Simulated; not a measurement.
# Excited configurations of Ca⁺

How tightly is the outer electron of Ca⁺ held in higher orbitals? Ground state, ion and excited configurations are run in turn.

Program: a radial shooting solver on a logarithmic mesh, Libxc functionals. Level of theory: non-relativistic Kohn-Sham, PBEsol, spin-unpolarised, spherical densities, point nucleus. These are calculated values, not measurements, unless marked.

## (1) Starting point

- element: calcium (Z = 20)
- charge: +1
- electrons: 19
- configuration: [Ar] 4s1

The outer shells:

Ca⁺
```
[Ar] core
4s [↑ ]
```

## (2) Ground configuration: [Ar] 4s1

Settings of this run:

```text
Z 20
configuration [Ar] 4s1
relativity non-relativistic
functional pbe_sol,pbe_sol
spin unpolarised
nucleus point
```

## (3) The ion: [Ar]

Settings of this run:

```text
Z 20
configuration [Ar]
relativity non-relativistic
functional pbe_sol,pbe_sol
spin unpolarised
nucleus point
```

## (4) Outer electron in 3d: [Ar] 3d1

Settings of this run:

```text
Z 20
configuration [Ar] 3d1
relativity non-relativistic
functional pbe_sol,pbe_sol
spin unpolarised
nucleus point
```

## (5) Outer electron in 4p: [Ar] 4p1

Settings of this run:

```text
Z 20
configuration [Ar] 4p1
relativity non-relativistic
functional pbe_sol,pbe_sol
spin unpolarised
nucleus point
```

## (6) Outer electron in 4d: [Ar] 4d1

Settings of this run:

```text
Z 20
configuration [Ar] 4d1
relativity non-relativistic
functional pbe_sol,pbe_sol
spin unpolarised
nucleus point
```

## (7) Outer electron in 5s: [Ar] 5s1

Settings of this run:

```text
Z 20
configuration [Ar] 5s1
relativity non-relativistic
functional pbe_sol,pbe_sol
spin unpolarised
nucleus point
```

## (8) Outer electron in 5p: [Ar] 5p1

Settings of this run:

```text
Z 20
configuration [Ar] 5p1
relativity non-relativistic
functional pbe_sol,pbe_sol
spin unpolarised
nucleus point
```

## (9) Outer electron in 5d: [Ar] 5d1

Settings of this run:

```text
Z 20
configuration [Ar] 5d1
relativity non-relativistic
functional pbe_sol,pbe_sol
spin unpolarised
nucleus point
```

## (10) Outer electron in 6s: [Ar] 6s1

Settings of this run:

```text
Z 20
configuration [Ar] 6s1
relativity non-relativistic
functional pbe_sol,pbe_sol
spin unpolarised
nucleus point
```

## (11) Outer electron in 6p: [Ar] 6p1

Settings of this run:

```text
Z 20
configuration [Ar] 6p1
relativity non-relativistic
functional pbe_sol,pbe_sol
spin unpolarised
nucleus point
```

## (12) Outer electron in 7d: [Ar] 7d1

Settings of this run:

```text
Z 20
configuration [Ar] 7d1
relativity non-relativistic
functional pbe_sol,pbe_sol
spin unpolarised
nucleus point
```

Q: Predict the outcome of this session. Wanted: for each run, outer orbital; excitation; binding; n*; quantum defect; <r>.

As calculated:

```csv
outer orbital,excitation (eV),binding (eV),n*,quantum defect,<r> (bohr)
3d,1.196,10.438,2.283,0.717,2.336
4p,2.977,8.656,2.507,1.493,4.393
4d,6.495,5.139,3.254,0.746,6.623
5s,6.024,5.610,3.115,1.885,7.496
5p,7.054,4.580,3.447,1.553,8.748
5d,8.517,3.117,4.179,0.821,12.04
6s,8.333,3.300,4.061,1.939,12.76
6p,8.804,2.830,4.385,1.615,14.48
7d,10.130,1.504,6.015,0.985,26.95
```

In words: Binding is E(ion) − E, and n* = 2/√(2·binding) in atomic units. The Δ-SCF energy to the ion that was run is 11.634 eV (NIST's first ionisation energy, to the ion's ground state: 11.872 eV, measured). Mean quantum defects: d 0.82, p 1.55, s 1.91. They fall with l, since high-l orbitals stay out of the core. Self-interaction in the functional shifts them, so they are the method's values and not measured ones. Spin polarisation and multiplet splitting are left out, so open shells lie too high by an amount that depends on their filling.

**Sources of the measured values.**

NIST reports: ionisation energy of Ca⁺ 11.8717 eV.

Cost: 11 timed runs behind this took 0.04 to 0.06 s of wall time each (median 0.05 s), on one thread (processor not recorded).
